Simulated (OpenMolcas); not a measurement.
# Tc³⁺ among point charges: CASSCF and CASPT2 levels and susceptibility, part 2 of 2

Aim: the splitting of the states of Tc³⁺ in the field of 6 point charges, its lowest levels with spin-orbit coupling and its magnetic susceptibility.

OpenMolcas 26.06; ANO-RCC-VTZP, DKH2, active space 4 electrons in 5 orbitals (4d), orbitals: per spin and parity. Surroundings: 6 point charges of -1 e arranged as a trigonal antiprism (D3d), 1.81 Å from the ion, with a polar angle of 66.8° against the regular 54.74°. The steps go on from the part before.

**7. CASPT2: IPEA 0.25, imaginary shift 0.1 (closed shells correlated: 4s 4p)**

Contents of a.inp:

```
>>> COPY JOB001 $Project.JobIph
&CASPT2
Multistate=5 1 2 3 4 5
NoMult
Frozen=8 6
IPEA=0.25
Imaginary=0.1
MaxIter=60
WThr=0.0 0.3 0.05
PrWF=0.5
NoMix
>>> COPY JOB002 $Project.JobIph
&CASPT2
Multistate=45 1 2 3 4 5 6 7 8 9 10 11 12 13 14 15 16 17 18 19 20 21 22
23 24 25 26 27 28 29 30 31 32 33 34 35 36 37 38 39 40 41 42 43 44 45
NoMult
Frozen=8 6
IPEA=0.25
Imaginary=0.1
MaxIter=60
WThr=0.0 0.3 0.05
PrWF=0.5
NoMix
>>> COPY JOB003 $Project.JobIph
&CASPT2
Multistate=50 1 2 3 4 5 6 7 8 9 10 11 12 13 14 15 16 17 18 19 20 21 22
23 24 25 26 27 28 29 30 31 32 33 34 35 36 37 38 39 40 41 42 43 44 45 46
47 48 49 50
NoMult
Frozen=8 6
IPEA=0.25
Imaginary=0.1
MaxIter=60
WThr=0.0 0.3 0.05
PrWF=0.5
NoMix
```

Output:

```text
Orbital specifications:
      -----------------------

      Symmetry species                           1   2
                                                ag  au
      Frozen orbitals                            8   6
      Inactive orbitals                          1   3
      Active orbitals                            5   0
      Secondary orbitals                        22  23
      Deleted orbitals                           0   0
      Number of basis functions                 36  32
Type of calculation                        SS-CASPT2
      Fock operator                              state-specific
      IPEA shift                                 0.25
      Real shift                                 0.00
      Imaginary shift                            0.10
      The input orbitals will be transformed to quasi-canonical
Reference energy:       -4286.0158362664
      E2 (Non-variational):      -0.3302724805
      Shift correction:          -0.0001415825
      E2 (Variational):          -0.3304140630
      Total energy:           -4286.3462503293
      Residual norm:              0.0000006449
      Reference weight:           0.94270
      Contributions to the CASPT2 correlation energy
      Active & Virtual Only:         -0.0400022467
      One Inactive Excited:          -0.1604672237
      Two Inactive Excited:          -0.1298030102
Reference energy:       -4286.0158362476
      E2 (Non-variational):      -0.3301172981
      Shift correction:          -0.0001400944
      E2 (Variational):          -0.3302573925
      Total energy:           -4286.3460936401
      Residual norm:              0.0000005784
      Reference weight:           0.94281
      Contributions to the CASPT2 correlation energy
      Active & Virtual Only:         -0.0398765166
      One Inactive Excited:          -0.1604494848
      Two Inactive Excited:          -0.1297912967
::    CASPT2 Root  1     Total energy:  -4286.34625033
::    CASPT2 Root  2     Total energy:  -4286.34609364
::    CASPT2 Root  3     Total energy:  -4286.29227039
::    CASPT2 Root  4     Total energy:  -4286.29239749
::    CASPT2 Root  5     Total energy:  -4286.26787449
Orbital specifications:
      -----------------------

      Symmetry species                           1   2
                                                ag  au
      Frozen orbitals                            8   6
      Inactive orbitals                          1   3
      Active orbitals                            5   0
      Secondary orbitals                        22  23
      Deleted orbitals                           0   0
      Number of basis functions                 36  32
Type of calculation                        SS-CASPT2
      Fock operator                              state-specific
      IPEA shift                                 0.25
      Real shift                                 0.00
      Imaginary shift                            0.10
      The input orbitals will be transformed to quasi-canonical
Reference energy:       -4285.9708651744
      E2 (Non-variational):      -0.3401377273
      Shift correction:          -0.0001848912
      E2 (Variational):          -0.3403226185
      Total energy:           -4286.3111877929
      Residual norm:              0.0000002637
      Reference weight:           0.93867
      Contributions to the CASPT2 correlation energy
      Active & Virtual Only:         -0.0497959107
      One Inactive Excited:          -0.1581974983
      Two Inactive Excited:          -0.1321443184
Reference energy:       -4285.9598473217
      E2 (Non-variational):      -0.3376610039
      Shift correction:          -0.0001848724
      E2 (Variational):          -0.3378458763
      Total energy:           -4286.2976931981
      Residual norm:              0.0000006621
      Reference weight:           0.94027
      Contributions to the CASPT2 correlation energy
      Active & Virtual Only:         -0.0480434623
      One Inactive Excited:          -0.1573702025
      Two Inactive Excited:          -0.1322473391
::    CASPT2 Root  1     Total energy:  -4286.31118779
::    CASPT2 Root  2     Total energy:  -4286.29769320
::    CASPT2 Root  3     Total energy:  -4286.29772687
::    CASPT2 Root  4     Total energy:  -4286.28261045
::    CASPT2 Root  5     Total energy:  -4286.27701960
::    CASPT2 Root  6     Total energy:  -4286.27707084
::    CASPT2 Root  7     Total energy:  -4286.27106364
::    CASPT2 Root  8     Total energy:  -4286.27120508
::    CASPT2 Root  9     Total energy:  -4286.26820932
::    CASPT2 Root 10     Total energy:  -4286.26608012
::    CASPT2 Root 11     Total energy:  -4286.26625193
::    CASPT2 Root 12     Total energy:  -4286.25661917
::    CASPT2 Root 13     Total energy:  -4286.25813344
::    CASPT2 Root 14     Total energy:  -4286.25821519
::    CASPT2 Root 15     Total energy:  -4286.25815311
::    CASPT2 Root 16     Total energy:  -4286.23764436
::    CASPT2 Root 17     Total energy:  -4286.23489909
::    CASPT2 Root 18     Total energy:  -4286.23486744
::    CASPT2 Root 19     Total energy:  -4286.22897177
::    CASPT2 Root 20     Total energy:  -4286.22455014
::    CASPT2 Root 21     Total energy:  -4286.22454216
::    CASPT2 Root 22     Total energy:  -4286.23203846
::    CASPT2 Root 23     Total energy:  -4286.21759141
::    CASPT2 Root 24     Total energy:  -4286.21773636
::    CASPT2 Root 25     Total energy:  -4286.20715336
::    CASPT2 Root 26     Total energy:  -4286.20586864
::    CASPT2 Root 27     Total energy:  -4286.20575705
::    CASPT2 Root 28     Total energy:  -4286.20560204
::    CASPT2 Root 29     Total energy:  -4286.20039045
::    CASPT2 Root 30     Total energy:  -4286.20037112
Orbital specifications:
      -----------------------

      Symmetry species                           1   2
                                                ag  au
      Frozen orbitals                            8   6
      Inactive orbitals                          1   3
      Active orbitals                            5   0
      Secondary orbitals                        22  23
      Deleted orbitals                           0   0
      Number of basis functions                 36  32
Type of calculation                        SS-CASPT2
      Fock operator                              state-specific
      IPEA shift                                 0.25
      Real shift                                 0.00
      Imaginary shift                            0.10
      The input orbitals will be transformed to quasi-canonical
Reference energy:       -4285.9240367805
      E2 (Non-variational):      -0.3452577553
      Shift correction:          -0.0001900200
      E2 (Variational):          -0.3454477754
      Total energy:           -4286.2694845558
      Residual norm:              0.0000004639
      Reference weight:           0.93743
      Contributions to the CASPT2 correlation energy
      Active & Virtual Only:         -0.0520319152
      One Inactive Excited:          -0.1602191289
      Two Inactive Excited:          -0.1330067112
Reference energy:       -4285.9240367793
      E2 (Non-variational):      -0.3449798347
      Shift correction:          -0.0001945181
      E2 (Variational):          -0.3451743528
      Total energy:           -4286.2692111321
      Residual norm:              0.0000002493
      Reference weight:           0.93742
      Contributions to the CASPT2 correlation energy
      Active & Virtual Only:         -0.0517612637
      One Inactive Excited:          -0.1602654542
      Two Inactive Excited:          -0.1329531168
::    CASPT2 Root  1     Total energy:  -4286.26948456
::    CASPT2 Root  2     Total energy:  -4286.26921113
::    CASPT2 Root  3     Total energy:  -4286.26075128
::    CASPT2 Root  4     Total energy:  -4286.26646747
::    CASPT2 Root  5     Total energy:  -4286.26686494
::    CASPT2 Root  6     Total energy:  -4286.24960280
::    CASPT2 Root  7     Total energy:  -4286.24172243
::    CASPT2 Root  8     Total energy:  -4286.24003107
::    CASPT2 Root  9     Total energy:  -4286.23961347
::    CASPT2 Root 10     Total energy:  -4286.23768782
::    CASPT2 Root 11     Total energy:  -4286.22825001
::    CASPT2 Root 12     Total energy:  -4286.22846201
::    CASPT2 Root 13     Total energy:  -4286.22492815
::    CASPT2 Root 14     Total energy:  -4286.22512784
::    CASPT2 Root 15     Total energy:  -4286.21571761
::    CASPT2 Root 16     Total energy:  -4286.19994662
::    CASPT2 Root 17     Total energy:  -4286.19970591
::    CASPT2 Root 18     Total energy:  -4286.19973187
::    CASPT2 Root 19     Total energy:  -4286.18938823
::    CASPT2 Root 20     Total energy:  -4286.19961602
::    CASPT2 Root 21     Total energy:  -4286.18479257
::    CASPT2 Root 22     Total energy:  -4286.18471324
::    CASPT2 Root 23     Total energy:  -4286.18727511
::    CASPT2 Root 24     Total energy:  -4286.18671131
::    CASPT2 Root 25     Total energy:  -4286.17776353
::    CASPT2 Root 26     Total energy:  -4286.17821992
::    CASPT2 Root 27     Total energy:  -4286.16941904
::    CASPT2 Root 28     Total energy:  -4286.16852713
::    CASPT2 Root 29     Total energy:  -4286.16803416
::    CASPT2 Root 30     Total energy:  -4286.15672685
```

This run: 10 s of run time, 1 thread, shared host.

SS-CASPT2: lowest energy less the reference's lowest, -0.3303 hartree; reference weights 0.925 to 0.944.

States without spin-orbit coupling:

| state | degeneracy | E (cm-1) | free-ion L (%) |
| --- | --- | --- | --- |
| 5E | 2 | 0 | D (100) |
| 3A2 | 1 | 7678 | H (42) |
| 3E | 2 | 10636 | H (38) |
| 5E | 2 | 11816 | D (100) |
| 3A1 | 1 | 13950 | G (40) |
| 3E | 2 | 15172 | H (50) |
| 3E | 2 | 16469 | H (75) |
| 1E | 2 | 16861 | G (49) |
| 3A2 | 1 | 17111 | F (49) |
| 5A1 | 1 | 17184 | D (100) |
| 1E | 2 | 17450 | I (60) |
| 3E | 2 | 17559 | H (41) |
| 1A1 | 1 | 18748 | I (69) |
| 3E | 2 | 19311 | G (34) |
| 3A1 | 1 | 19322 | G (63) |
| 3A2 | 1 | 19655 | H (50) |
| 1A1 | 1 | 21194 | G (38) |
| 1A1 | 1 | 22924 | I (49) |
| 1E | 2 | 23341 | G (50) |
| 1A2 | 1 | 23810 | I (88) |
| 3A2 | 1 | 23819 | F (46) |
| 3E | 2 | 24425 | P (40) |
| 3A2 | 1 | 25049 | F (69) |
| 3A1 | 1 | 25722 | F (43) |

With spin-orbit coupling:

| E (cm-1) | Degeneracy | Label | 2S+1 | g |
| --- | --- | --- | --- | --- |
| 0 | 1 | A1 | 5 |  |
| 11 | 1 | A2 | 5 |  |
| 460 | 2 | E | 5 | 0.00 0.00 0.71 |
| 880 | 2 | E | 5 | 0.00 0.00 3.17 |
| 1250 | 1 | A1 | 5 |  |
| 1320 | 1 | A2 | 5 |  |
| 1670 | 2 | E | 5 | 0.00 0.00 10.92 |
| 8430 | 2 | E | 3 | 0.00 0.00 2.61 |
| 8450 | 1 | A1 | 3 |  |
| 11330 | 1 | A1 | 3 |  |
| 11410 | 2 | E | 3 | 0.00 0.00 3.07 |
| 11560 | 1 | A2 | 3 |  |
| 11660 | 2 | E | 3 | 0.00 0.00 0.10 |
| 12240 | 2 | E | 5 | 0.00 0.00 6.19 |
| 12250 | 1 | A1 | 5 |  |
| 12490 | 1 | A2 | 5 |  |
| 12570 | 2 | E | 5 | 0.00 0.00 1.63 |
| 12800 | 2 | E | 5 | 0.00 0.00 4.82 |
| 13020 | 1 | A1 | 5 |  |
| 13030 | 1 | A2 | 5 |  |
| 14810 | 2 | E | 3 | 0.00 0.00 3.49 |
| 14940 | 1 | A2 | 3 |  |
| 15520 | 2 | E | 3 | 0.00 0.00 0.59 |
| 15840 | 1 | A1 | 3 |  |

Powder χT (cm³ K/mol): 0.17 at 2 K, 0.40 at 5 K, 0.58 at 10 K, 0.70 at 20 K, 0.81 at 50 K, 0.96 at 100 K, 1.10 at 150 K, 1.23 at 200 K, 1.34 at 250 K, 1.44 at 300 K.

**8. The methods side by side**

A. CASSCF
B. SS-CASPT2, IPEA 0.25, imaginary shift 0.1 (closed shells correlated: 4s 4p)

| method | ground state | first state of that spin (cm-1) | first gap with spin-orbit (cm-1) | χT at 300 K |
| --- | --- | --- | --- | --- |
| A | 5E | 5E 11920 | 7.4 | 1.45 |
| B | 5E | 5E 11820 | 11.2 | 1.44 |

**9. Results**

What follows sums up all 2 parts.

```
                                            quantity                                                                        value
                                              method  SS-CASPT2, IPEA 0.25, imaginary shift 0.1 (closed shells correlated: 4s 4p)
                              spin-free ground state                                               5E, 2-fold in its orbital part
first state of the same spin within the active space                                                             5E at 11800 cm⁻¹
                                        lowest level                                                                    1-fold A1
                                          next level                                                                    11.2 cm⁻¹
                                         χT at 300 K                                                               1.44 cm³ K/mol
                           effective moment at 300 K                                                                      3.39 μB
```

Cost by method:

| method | time of its own steps | time with the reference |
| --- | --- | --- |
| A. CASSCF | 18 s | 18 s |
| B. SS-CASPT2, IPEA 0.25, imaginary shift 0.1, +4s 4p | 10 s | 28 s |

Times are of one thread on a shared host.

The spin-free ground state (5E) comes to 100 % from free-ion D terms and keeps the highest spin of the shell. χT at 300 K is 1.44, against 3.01 cm³ K/mol for the spin alone, so spin-orbit coupling lowers it. An active space of the d shell alone favours high spin; real ions in strong fields can be low spin. CASPT2 does not keep the components of a term degenerate, and the means are used. The field of point charges can differ much from that of real complexes. With metal d orbitals alone active, the gaps between spin states are rough; where two lie within a few thousand cm-1, their order is open. Point charges carry no covalency, so the field is a model and not that of real ligands.

Cost: of two timed runs behind this, the shorter took 10 s of wall time and the longer 18 s, on one thread (processor not recorded).
